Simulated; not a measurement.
# BaErB4: one candidate of a structure search, part 2 of 2

Aim: relax a trial structure of BaErB4 and see where it ends.

DFT PBE, scalar-relativistic, plane waves, PAW; 4f electrons in the core of a trivalent norm-conserving potential. Earlier steps stand in the parts before.

### Step 4. Relaxation on the finer mesh

The end of the coarse run is made exact in the group found at a tolerance of 0.06 Å and reduced to its primitive cell.

File input.yaml:

```yaml
crystal:
  lattice:
    - [0.0, 3.5432685717, 3.5432685717]
    - [3.5432685717, 0.0, 3.5432685717]
    - [3.5432685717, 3.5432685717, 0.0]
  atoms:
    - { symbol: Ba, position: [0.0, 0.0, 0.0] }
    - { symbol: Er, position: [0.75, 0.75, 0.75] }
    - { symbol: B, position: [0.4131201275, 0.4131201275, 0.7606396175] }
    - { symbol: B, position: [0.4131201275, 0.4131201275, 0.4131201275] }
    - { symbol: B, position: [0.4131201275, 0.7606396175, 0.4131201275] }
    - { symbol: B, position: [0.7606396175, 0.4131201275, 0.4131201275] }
basis:
  ecutwfc: 770
kpoints:
  mp_grid: { grid: [10, 10, 10] }
hamiltonian:
  xc: pbe
  pseudopotentials:
    kind: paw
    paw: { Er: "pseudopotentials/pbe/nc/lanthanide_3plus/Er.nc.paw" }
scf:
  occupations: { method: gaussian, width: 0.1 }
output:
  forces: true
  stress: true
  eigenvalues: true
  write_density: true
  write_potential: true
  elf: true
  volumetric_format: npy
relax:
  adjacent_minimum: "off"
  f_tol: 0.01
  max_steps: 80
  cell: { stress_tol: 0.05 }
```

Run with:

```bash
> dft run input.yaml --threads 1 --pin off --max-ram 2560MiB --backend cpu --events-out ev --progress --plain --runs-dir out
```

The log of the run:

```text
Warning: RAYON_NUM_THREADS=1 ignored (pool sized by the plan → 1); use --threads N
Er: read from a norm-conserving record beside PAW files; such a site has no one-centre terms, and under a hybrid no exact exchange with its core (scaled_semilocal), whatever hamiltonian.pseudopotentials.frozen_core_exchange says
Engine: dft, x86_64-unknown-linux-gnu
Pseudopotentials: kind: paw
Pseudopotential: Ba, paw, valence charge 10, recommended cutoff 420 eV (normal), Ba.paw
Pseudopotential: Er, nc, valence charge 11, recommended cutoff 761.918815 eV (normal), <dir>
Pseudopotential: B, paw, valence charge 3, recommended cutoff 420 eV (normal), B.paw
Functional definition: PBE
  parameter kappa = 0.804
  parameter beta = 0.06672455060314922
  exchange = pbe_x(kappa = kappa, mu = beta*pi^2/3)
  correlation = pbe_c(beta = beta)
Crystal: 6 atoms, lattice volume = 88.970 Å³
Basis set: ecut = 770 eV, 4285 PW (Γ), exchange–correlation on 96×96×96 points (8 copies of the dense FFT grid, shifted against one another)
Bands: 23, of which v1, the nominal top of the filled ones, is band 17 counted from 1 (16 counted from 0)
Symmetry: 24 space group operations
Space group: F-43m (ITA 216), of the structure as read, at distance tolerance 4.5e-5 Å
k-points: 47 of 1000 (time reversal used)
Non-local potential: Ba, projectors of the file, l = 0: 3, l = 1: 2, l = 2: 2, l = 3: 2
Non-local potential: Er, projectors of the file, l = 0: 2, l = 1: 2, l = 2: 2, l = 3: 1
Non-local potential: B, projectors of the file, l = 0: 2, l = 1: 2, l = 2: 1
PAW form: soft (Blöchl's): semilocal exchange-correlation on the pseudo side does not see the compensation charge
PAW one-centre angular grid: Ba, 194 points (default); XC on 64 Gauss nodes
PAW one-centre angular grid: B, 110 points (default); XC on 64 Gauss nodes
Initial density: superposition of atomic densities (chi_scale 0.1, normalization cell, long waves kept (reshape's long-wave potential 0.00 eV rms))
Initial wavefunctions: pseudopotential atomic-orbital guess
Functional: x = pbe(κ = 0.804, μ = 0.2195149727645171), c = pbe(β = 0.06672455060314922)
SCF iter   1: F=—  HF=-7798.596787 eV  |F-HF|=—  |Δ(HF+E_count)|=         —  Δρ=3.77e-2  dr2=3.04e0  ethr=3.10e-3  ⟨swp⟩=7.3  Hψ=6426  notcnv=0  defer=5
preconditioner: auto → Kerker (q_TF=auto, 2.313 Å⁻¹)  [metal: Δε(μ)=0.010 eV  Ē_g=9.368 eV  σ=0.100 eV  W_gap=0.06  n_scr=14 (ndim 8)  ℏωp=18.9 eV  f_vac=0.000  D(μ)=3.70/eV (n_scr^D=26)]
SCF iter   2: F=—  HF=-7797.886913 eV  |F-HF|=—  |Δ(HF+E_count)|=   7.10e-1  Δρ=1.89e-2  dr2=6.57e-1  ethr=3.10e-3  ⟨swp⟩=3.0  Hψ=2129  notcnv=0  defer=55
SCF iter   3: F=—  HF=-7797.701632 eV  |F-HF|=—  |Δ(HF+E_count)|=   1.85e-1  Δρ=3.91e-3  dr2=1.67e-2  ethr=1.99e-3  ⟨swp⟩=3.1  Hψ=1876  notcnv=0  defer=55
SCF iter   4: F=—  HF=-7797.700588 eV  |F-HF|=—  |Δ(HF+E_count)|=   1.04e-3  Δρ=8.82e-4  dr2=8.44e-4  ethr=5.07e-5  ⟨swp⟩=2.9  Hψ=2005  notcnv=0  defer=56
SCF iter   5: F=—  HF=-7797.700667 eV  |F-HF|=—  |Δ(HF+E_count)|=   7.94e-5  Δρ=1.84e-4  dr2=6.31e-5  ethr=2.56e-6  ⟨swp⟩=2.4  Hψ=1418  notcnv=0  defer=56
SCF iter   6: F=—  HF=-7797.700625 eV  |F-HF|=—  |Δ(HF+E_count)|=   4.23e-5  Δρ=7.53e-5  dr2=8.35e-6  ethr=1.91e-7  ⟨swp⟩=2.1  Hψ=1281  notcnv=0  defer=56
SCF iter   7: F=—  HF=-7797.700626 eV  |F-HF|=—  |Δ(HF+E_count)|=   3.97e-7  Δρ=1.07e-5  dr2=2.02e-7  ethr=2.53e-8  ⟨swp⟩=2.1  Hψ=1380  notcnv=0  defer=56
SCF iter   8: F=-7797.700625 eV  HF=-7797.700625 eV  |F-HF|=2.93e-9  |Δ(HF+E_count)|=   4.15e-8  Δρ=2.05e-6  dr2=5.83e-9  ethr=3.03e-10  ⟨swp⟩=16.9  Hψ=9353  notcnv=0
SCF 1 converged in 8 iterations: F = -7797.700625 eV  dr2 = 5.83e-9
relax step   1: F+E_penalty+E_count = -7797.70062549 eV  Δ(F+E_penalty+E_count) = +0.000e0 eV  max|allowed force component| = 1.949e-2 eV/Å  Δτ_max = 0.0000 Å  P = +0.081 GPa  Ω = 88.970 Å³  (8 SCF iters, dr2 threshold 1.00e-7 eV, accepted)
Crystal: 6 atoms, lattice volume = 89.568 Å³
Initial density: handed on by an earlier stage of this run
Initial wavefunctions: those handed on with the density
iter 1 solved again at ethr=3.76e-7 eV; its pass at ethr=3.10e-3 eV (dr2=1.24e-4 eV) is discarded
SCF iter   1: F=—  HF=-7797.700407 eV  |F-HF|=—  |Δ(HF+E_count)|=         —  Δρ=2.74e-4  dr2=8.89e-5  ethr=3.76e-7  ⟨swp⟩=2.2  Hψ=6382  notcnv=0
preconditioner: auto → Kerker (q_TF=auto, 2.310 Å⁻¹)  [metal: Δε(μ)=0.042 eV  Ē_g=8.914 eV  σ=0.100 eV  W_gap=0.23  n_scr=14 (ndim 8)  ℏωp=18.8 eV  f_vac=0.000  D(μ)=2.67/eV (n_scr^D=14)]
SCF iter   2: F=—  HF=-7797.700397 eV  |F-HF|=—  |Δ(HF+E_count)|=   1.04e-5  Δρ=1.59e-4  dr2=3.49e-5  ethr=2.69e-7  ⟨swp⟩=1.0  Hψ=1081  notcnv=0
SCF iter   3: F=—  HF=-7797.700386 eV  |F-HF|=—  |Δ(HF+E_count)|=   1.11e-5  Δρ=2.66e-5  dr2=1.23e-6  ethr=1.06e-7  ⟨swp⟩=2.9  Hψ=1818  notcnv=0
SCF iter   4: F=—  HF=-7797.700337 eV  |F-HF|=—  |Δ(HF+E_count)|=   4.91e-5  Δρ=9.29e-6  dr2=8.62e-8  ethr=3.74e-9  ⟨swp⟩=2.0  Hψ=1452  notcnv=0
SCF iter   5: F=-7797.700337 eV  HF=-7797.700337 eV  |F-HF|=7.13e-10  |Δ(HF+E_count)|=   1.38e-9  Δρ=1.80e-6  dr2=3.90e-9  ethr=7.20e-11  ⟨swp⟩=9.6  Hψ=7741  notcnv=0
SCF 2 converged in 5 iterations: F = -7797.700337 eV  dr2 = 3.90e-9
relax step   2: F+E_penalty+E_count = -7797.70033678 eV  Δ(F+E_penalty+E_count) = +2.887e-4 eV  max|allowed force component| = 3.034e-3 eV/Å  Δτ_max = 0.0028 Å  P = -0.343 GPa  Ω = 89.568 Å³  energy of the carried Pulay correction = -1.199e-5 eV  (5 SCF iters, dr2 threshold 2.37e-8 eV, rejected (line search))
Crystal: 6 atoms, lattice volume = 89.173 Å³
iter 1 solved again at ethr=1.94e-7 eV; its pass at ethr=3.10e-3 eV (dr2=6.42e-5 eV) is discarded
SCF iter   1: F=—  HF=-7797.700825 eV  |F-HF|=—  |Δ(HF+E_count)|=         —  Δρ=1.87e-4  dr2=4.99e-5  ethr=1.94e-7  ⟨swp⟩=2.1  Hψ=6304  notcnv=0
preconditioner: auto → Kerker (q_TF=auto, 2.312 Å⁻¹)  [metal: Δε(μ)=0.042 eV  Ē_g=8.924 eV  σ=0.100 eV  W_gap=0.23  n_scr=14 (ndim 8)  ℏωp=18.9 eV  f_vac=0.000  D(μ)=2.66/eV (n_scr^D=14)]
SCF iter   2: F=—  HF=-7797.700816 eV  |F-HF|=—  |Δ(HF+E_count)|=   8.33e-6  Δρ=1.07e-4  dr2=1.86e-5  ethr=1.51e-7  ⟨swp⟩=1.0  Hψ=1081  notcnv=0
SCF iter   3: F=—  HF=-7797.700809 eV  |F-HF|=—  |Δ(HF+E_count)|=   7.06e-6  Δρ=1.96e-5  dr2=7.41e-7  ethr=5.65e-8  ⟨swp⟩=2.1  Hψ=1459  notcnv=0
SCF iter   4: F=—  HF=-7797.700761 eV  |F-HF|=—  |Δ(HF+E_count)|=   4.84e-5  Δρ=6.39e-6  dr2=4.47e-8  ethr=2.24e-9  ⟨swp⟩=2.1  Hψ=1432  notcnv=0
SCF iter   5: F=—  HF=-7797.700761 eV  |F-HF|=—  |Δ(HF+E_count)|=   1.39e-8  Δρ=1.20e-6  dr2=2.27e-9  ethr=1.35e-10  ⟨swp⟩=2.1  Hψ=1408  notcnv=0
SCF iter   6: F=—  HF=-7797.700761 eV  |F-HF|=—  |Δ(HF+E_count)|=  4.27e-10  Δρ=3.83e-7  dr2=1.76e-10  ethr=6.88e-12  ⟨swp⟩=2.0  Hψ=1593  notcnv=0
SCF iter   7: F=-7797.700761 eV  HF=-7797.700761 eV  |F-HF|=7.28e-12  |Δ(HF+E_count)|=  3.37e-11  Δρ=7.13e-8  dr2=3.86e-12  ethr=1.00e-12  ⟨swp⟩=6.3  Hψ=5040  notcnv=0
SCF 3 converged in 7 iterations: F = -7797.700761 eV  dr2 = 3.86e-12
relax step   3: F+E_penalty+E_count = -7797.70076088 eV  Δ(F+E_penalty+E_count) = -1.354e-4 eV  max|allowed force component| = 8.649e-3 eV/Å  Δτ_max = 0.0012 Å  P = -0.045 GPa  Ω = 89.173 Å³  energy of the carried Pulay correction = -4.079e-6 eV  (7 SCF iters, accepted)
Initial wavefunctions: pseudopotential atomic-orbital guess (no wavefunctions were taken with the density)
iter 1 solved again at ethr=3.76e-7 eV; its pass at ethr=3.10e-3 eV (dr2=1.24e-4 eV) is discarded
SCF iter   1: F=—  HF=-7797.700813 eV  |F-HF|=—  |Δ(HF+E_count)|=         —  Δρ=9.81e-7  dr2=1.76e-10  ethr=3.76e-7  ⟨swp⟩=3.0  Hψ=9298  notcnv=0
eigensolver tolerance schedule: the retry pair's looser diagonalisation over-reported the residual by 705940.56 of it (diagonalisation noise at an unbounded share of the residual, at the tolerance the schedule requests for it); recorded, not acted on — ethr = c·dr2/N_el stays at c = 1.0e-1
preconditioner: auto → Kerker (q_TF=auto, 2.312 Å⁻¹)  [metal: Δε(μ)=0.042 eV  Ē_g=8.925 eV  σ=0.100 eV  W_gap=0.23  n_scr=14 (ndim 8)  ℏωp=18.9 eV  f_vac=0.000  D(μ)=2.66/eV (n_scr^D=14)]
SCF iter   2: F=—  HF=-7797.700765 eV  |F-HF|=—  |Δ(HF+E_count)|=   4.84e-5  Δρ=4.92e-7  dr2=3.93e-11  ethr=1.00e-12  ⟨swp⟩=7.7  Hψ=8893  notcnv=0
SCF iter   3: F=-7797.700765 eV  HF=-7797.700765 eV  |F-HF|=3.18e-11  |Δ(HF+E_count)|=  5.55e-11  Δρ=3.11e-7  dr2=1.60e-11  ethr=1.00e-12  ⟨swp⟩=4.6  Hψ=4401  notcnv=0
SCF 4 converged in 3 iterations: F = -7797.700765 eV  dr2 = 1.60e-11
relax step   4: F+E_penalty+E_count = -7797.70076505 eV  Δ(F+E_penalty+E_count) = -4.173e-6 eV  max|allowed force component| = 8.648e-3 eV/Å  Δτ_max = 0.0000 Å  P = -0.045 GPa  Ω = 89.173 Å³  stress off target by 4.51e-2 GPa  SCF on the basis re-selected at this cell (its energy is not comparable with the rows above)  (3 SCF iters)
basis re-selected at this cell: Δ(F+E_penalty+E_count) = -4.173e-6 eV, ΔP = +0.000 GPa vs the last step (what re-selecting the basis moved, of the pressure what is left beyond the Pulay correction that the steps carried, after the strain that the cell walked since its last selection, with what the two solves' SCF thresholds leave and, on support functions, any second-order correction that the steps lacked; it is no measure of the basis error at this ecutwfc). This SCF's stress stands 4.51e-2 GPa from its target on what of the cell is left free (relax.cell.stress_tol is 5.00e-2 GPa) and its largest allowed force component is 8.65e-3 eV/Å (relax.f_tol is 1.00e-2 eV/Å): within both
SCF converged after 3 iterations
Free energy (F): -7797.700765 eV
Harris-Foulkes:  -7797.700765 eV  (|F-HF|=3.18e-11)
Internal energy: -7797.687489 eV  (E = F + TS)
E sigma→0 (E₀):  -7797.694127 eV
Entropy (-TS):   -0.013276 eV (-2.213 meV/atom)
Fermi energy:    10.616920 eV
--- Per-component energies (eV) ---
  E_band       = -103.065109
  E_kinetic    = 663.159773
  E_local      = -877.440891  (includes V_loc(G=0)·N_el)
  E_nonlocal   = 99.194976
  E_hartree    = 276.892231
  E_xc         = -609.383283
  E_vxc        = -495.200352  (∫ρ·V_xc dr)
  E_paw        = -5540.396277  (= ΣΔE_a)
  E_vpaw       = -46.563106  (= ΣTr[D̂ρ^β])
  E_aug_tail   = -0.000001  (compensation charges beyond the density's cutoff)
  E_ewald      = -1809.714017
  E_smearing   = -0.013276  (= −TS)
  E_closure    = 0.000000  (closes the sum)
  Σ components = -7797.700765   (vs F -7797.700765, Δ=0.00e0)
--- Forces (eV/Å), atoms counted from 1 ---
  atom   1  Ba    -0.00000000     0.00000000     0.00000000
  atom   2  Er     0.00000000     0.00000000     0.00000000
  atom   3  B     -0.00864769    -0.00864769     0.00864769
  atom   4  B      0.00864769     0.00864769     0.00864769
  atom   5  B     -0.00864769     0.00864769    -0.00864769
  atom   6  B      0.00864769    -0.00864769    -0.00864769
  max |Σ_I F_I| component: 1.86e-16 eV/Å
--- Stress (GPa, compression-positive) ---
       -0.045110       0.000000       0.000000
        0.000000      -0.045110      -0.000000
        0.000000      -0.000000      -0.045110
  P = ⅓ Tr σ = -0.0451 GPa (-0.451 kbar)
--- Band table (eV; the first three rows and the last of 47) ---
  k-point 0: bands = ["-40.3694", "-16.3381", "-14.2740", "-14.2740", "-14.2740", "-2.3088", "-1.9295", "-1.9295", "-1.9295", "5.7171", "5.7171", "5.7171", "6.2111", "8.0667", "8.0667", "9.3972", "9.3972", "9.3972", "14.6717", "14.6717", "14.6717", "14.9863", "16.1165"]
  k-point 1: bands = ["-40.3693", "-16.3447", "-14.2747", "-14.2747", "-14.2656", "-2.4809", "-1.9245", "-1.9245", "-1.7304", "5.2841", "5.6073", "5.6073", "6.7109", "8.2394", "8.2394", "9.3250", "9.5027", "9.5027", "14.5309", "14.5309", "14.6558", "15.2140", "15.8926"]
  k-point 2: bands = ["-40.3692", "-16.3617", "-14.2765", "-14.2765", "-14.2442", "-2.6992", "-1.9116", "-1.9116", "-1.4494", "4.8010", "5.3762", "5.3762", "7.3153", "8.6158", "8.6158", "9.3290", "9.8322", "9.8322", "14.1211", "14.1211", "14.3510", "15.3862", "15.5486"]
  k-point 46: bands = ["-40.3688", "-16.4247", "-14.2997", "-14.2909", "-14.1415", "-2.4043", "-2.1831", "-2.0186", "-1.5504", "5.0676", "5.1436", "5.3869", "8.1404", "8.6692", "9.1872", "9.8450", "10.7194", "11.8531", "12.4698", "13.0817", "13.3976", "13.8785", "14.1054"]
--- Relaxed structure (3 steps of the walk, 2 accepted, 1 SCFs on fresh bases) ---
  F+E_penalty+E_count = -7797.70076505 eV   max|allowed force component| = 8.648e-3 eV/Å   (the final SCF, on the basis selected at the relaxed cell)
  cell:  # Å, volume = 89.1727 Å³
    - [-2.6750703172701853e-34, 3.545960533338953, 3.545960533338953]
    - [3.545960533338953, -4.0126054759052775e-34, 3.545960533338953]
    - [3.545960533338953, 3.545960533338953, -6.878752244409047e-34]
  atoms:
    - { symbol: Ba, position: [-7.64973181221001e-21, -7.649731812210046e-21, 2.549910604070021e-21] }
    - { symbol: Er, position: [0.75, 0.75, 0.75] }
    - { symbol: B, position: [0.4132177473374463, 0.4132177473374463, 0.760346757987661] }
    - { symbol: B, position: [0.4132177473374463, 0.4132177473374463, 0.4132177473374463] }
    - { symbol: B, position: [0.4132177473374463, 0.760346757987661, 0.4132177473374463] }
    - { symbol: B, position: [0.760346757987661, 0.4132177473374463, 0.4132177473374463] }
```

Run time: 3 min. Hardware: 1 thread of AMD EPYC (Zen 3), shared host; peak memory 0.56 GiB.

Step by step:

```csv
step,energy from step 1 (eV/cell),largest force component (eV/Å),pressure (GPa),volume (Å³)
1,0.0000,0.0195,0.08,88.97
2,0.0003,0.0030,-0.34,89.57
3,-0.0001,0.0086,-0.05,89.17
4,-0.0001,0.0086,-0.05,89.17
```

Step 1 is the start. Step 4 repeats the geometry before it on a plane-wave basis chosen anew for that cell, so its energy need not be comparable with the rows above. Step 2 was tried and not accepted.

Lengths and angles in the start's conventional setting:

|  | before | after | change |
| --- | --- | --- | --- |
| a (Å) | 7.087 | 7.092 | +0.1 % |
| b (Å) | 7.087 | 7.092 | +0.1 % |
| c (Å) | 7.087 | 7.092 | +0.1 % |
| volume (Å³/atom) | 14.83 | 14.86 | +0.2 % |
| shortest distance (Å) | 1.741 | 1.741 | 0.0 % |
| space group (0.01 Å) | F-43m | F-43m | same |

The run keeps the 24 symmetry operations of the start, so it could not have lowered the symmetry.

The maps below are laid out on this run's own conventional cell (a, b, c = 7.092, 7.092, 7.092 Å).

Density in a lattice plane of the grid's cell (edges 7.09 and 7.09 Å, at 0.087 of the third edge), which holds B.

Ten even steps from '0' (0.09 e/Å³) to '9' (1.36 e/Å³):
```
996300013335543210001379
653100013313432100000135
210000012333321000000011
000000001222110001100000
000000000000000001110000
122210000000000000110001
333321000001211000000012
431331000135653100000123
553331000369997310001234
554321001489998410012345
543210001379996300013335
432100000135653100013313
321000000011210000012333
110001100000000000001222
000001110000000000000000
000000110001122210000000
211000000012333321000001
653100000123431331000135
997310001234553331000369
998410012345554321001489
```
Columns run along the first of these edges and rows up along the second, over one cell in 24 and 20 even steps from the bottom left corner. Atoms in the plane (fractional): B at (0.09, 0.59), B at (0.59, 0.09), B at (0.41, 0.91), B at (0.91, 0.41).

ELF in the same plane.

Ten even steps from ' ' (0.01) to '@' (0.87):
```
@@@@@@##::..++%%**::  --######****++::..--##@@@@
@@@@##==..::**%%**..  ..**##**++==--..  ..++%%@@
++==::..  ::**%%%%++--++####++--::....    ..--++
..........::==##%%%%%%%%##**==::........    ....
==++****++==--==++****++==--::....::::::....::--
##%%%%%%%%##==::..............    ........::==**
##++--++%%%%**::  ..::==++++--..    ....::--++##
**..  ..**%%**::..==##@@@@@@%%++..  ..--==++**##
##--  ::**%%++..::##@@@@@@@@@@##--..::++****####
%%##****####==..--%%@@@@##@@@@%%--..==####****##
######****++::..--##@@@@@@@@@@##::..++%%**::  --
**##**++==--..  ..++%%@@@@@@##==..::**%%**..  ..
####++--::....    ..--++++==::..  ::**%%%%++--++
##**==::........    ..............::==##%%%%%%%%
==--::....::::::....::--==++****++==--==++****++
......    ........::==**##%%%%%%%%##==::........
++++--..    ....::--++####++--++%%%%**::  ..::==
@@@@%%++..  ..--==++**##**..  ..**%%**::..==##@@
@@@@@@##--..::++****######--  ::**%%++..::##@@@@
##@@@@%%--..==####****##%%##****####==..--%%@@@@
```
Columns run along the first of these edges and rows up along the second, over one cell in 24 and 20 even steps from the bottom left corner. Atoms in the plane (fractional): B at (0.09, 0.59), B at (0.59, 0.09), B at (0.41, 0.91), B at (0.91, 0.41).

Both are smooth fields of the valence electrons: close to the nuclei they are not physical.

The highest ELF values outside the cores: 0.79 beside B, off the lines to its neighbours, 0.8 Å from B; 0.77 between the atoms, 0.9 Å from B.

### Step 5. Results

What follows sums up all 2 parts. Changes of volume or cell count from the first structure of part 1.

```
                              quantity                                                                      value
symmetry at the end (tolerance 0.05 Å)                                                space group F-43m (No. 216)
                     conventional cell  a = 7.092 Å, b = 7.092 Å, c = 7.092 Å, α = 90.00°, β = 90.00°, γ = 90.00°
                                volume                                                              14.86 Å³/atom
              energy over the elements                                                              +0.65 eV/atom
                       gap on the mesh                                                               none (metal)
```

In words: The space group F-43m (No. 216) is kept, and the volume per atom shrinks by 6.8 % from the first guess. The formation energy is positive, so the separate elements lie lower. No finished test with a distortion of lower symmetry is shown, so the end may be a saddle point. The runs treat Er without spin-orbit coupling. The lanthanide's 4f electrons sit in the core of its potential, so it is trivalent by construction and shows no f bands or moments.

